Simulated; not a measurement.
Program: an electronic-structure code.

The input (input.yaml):

```yaml
crystal:
  lattice:
    - [5.540808, 0.0, 0.0]
    - [2.395082, 7.308621, 0.0]
    - [2.666398, -0.769403, 7.482598]
  atoms:
    - { symbol: Li, position: [0.24142216, 0.24183151, 0.61468211] }
    - { symbol: Li, position: [0.12544874, -0.017068, 0.34878609] }
    - { symbol: Li, position: [0.08816884, 0.67775403, 0.66244476] }
    - { symbol: Li, position: [-0.08697717, 0.53584502, 1.02264827] }
    - { symbol: Li, position: [1.05943413, 0.29004203, 0.23645654] }
    - { symbol: Li, position: [0.83253913, 1.03187959, 0.66678363] }
    - { symbol: Li, position: [0.65164677, 0.84360135, 0.47232641] }
    - { symbol: Bi, position: [0.33559242, 0.89936167, 0.88300785] }
    - { symbol: Bi, position: [0.37979437, 0.58704666, 0.28784691] }
    - { symbol: Bi, position: [0.63362951, 0.41117538, 0.73003137] }
    - { symbol: Bi, position: [0.66581232, 0.09278034, 0.10105407] }
    - { symbol: O, position: [0.92213935, 0.47610105, 0.81985864] }
    - { symbol: O, position: [0.41652552, 0.34430347, 0.38836738] }
    - { symbol: O, position: [0.46823478, 0.07712173, 0.72291157] }
    - { symbol: O, position: [0.02132583, 0.77738373, 0.43590853] }
    - { symbol: O, position: [0.95983817, 0.88934091, 0.86037854] }
    - { symbol: O, position: [0.0091058, 0.08548298, 0.13944397] }
    - { symbol: O, position: [0.94222541, 0.20854127, 0.54241132] }
    - { symbol: O, position: [0.49454589, 0.94533369, 0.26645185] }
    - { symbol: O, position: [0.49990765, 0.69354202, 0.63244396] }
    - { symbol: O, position: [0.15842759, 0.50921725, 0.15035172] }
total_charge: -1
basis:
  ecutwfc: 420.0
kpoints:
  mp_grid: { grid: [2, 1, 1] }
hamiltonian:
  xc: lda
scf:
  occupations: { method: fermi_dirac, width: 0.05 }
  lower_state_search: "off"
  max_iter: 78
md:
  timestep: 1
  n_steps: 25
  ensemble: nvt_langevin
  temperature: 1440.0
  initial_velocities: maxwell_boltzmann
  seed: 858260
  temperature_schedule: [{ n_steps: 500, end_temperature: 100.0 }]
```

Command:

```bash
$ dft run input.yaml --threads 1 --pin off --max-ram 3072MiB --backend cpu --events-out ev --progress --plain --runs-dir out
```

Q: Does this input run?

A: The input was rejected before any iteration.

```
Error: invalid value for `md.temperature_schedule`: takes 500 steps (the sum of its n_steps), more than the run's md.n_steps: 25 — raise that, or shorten the schedule
```

Timing: the LDA dynamics run behind this (21 atoms in its input) lasted 0.26 s of wall time on one thread of Arm Neoverse V2, with a peak memory of 0.1 GiB. The host was shared, so the time is rough. The program was a development build.
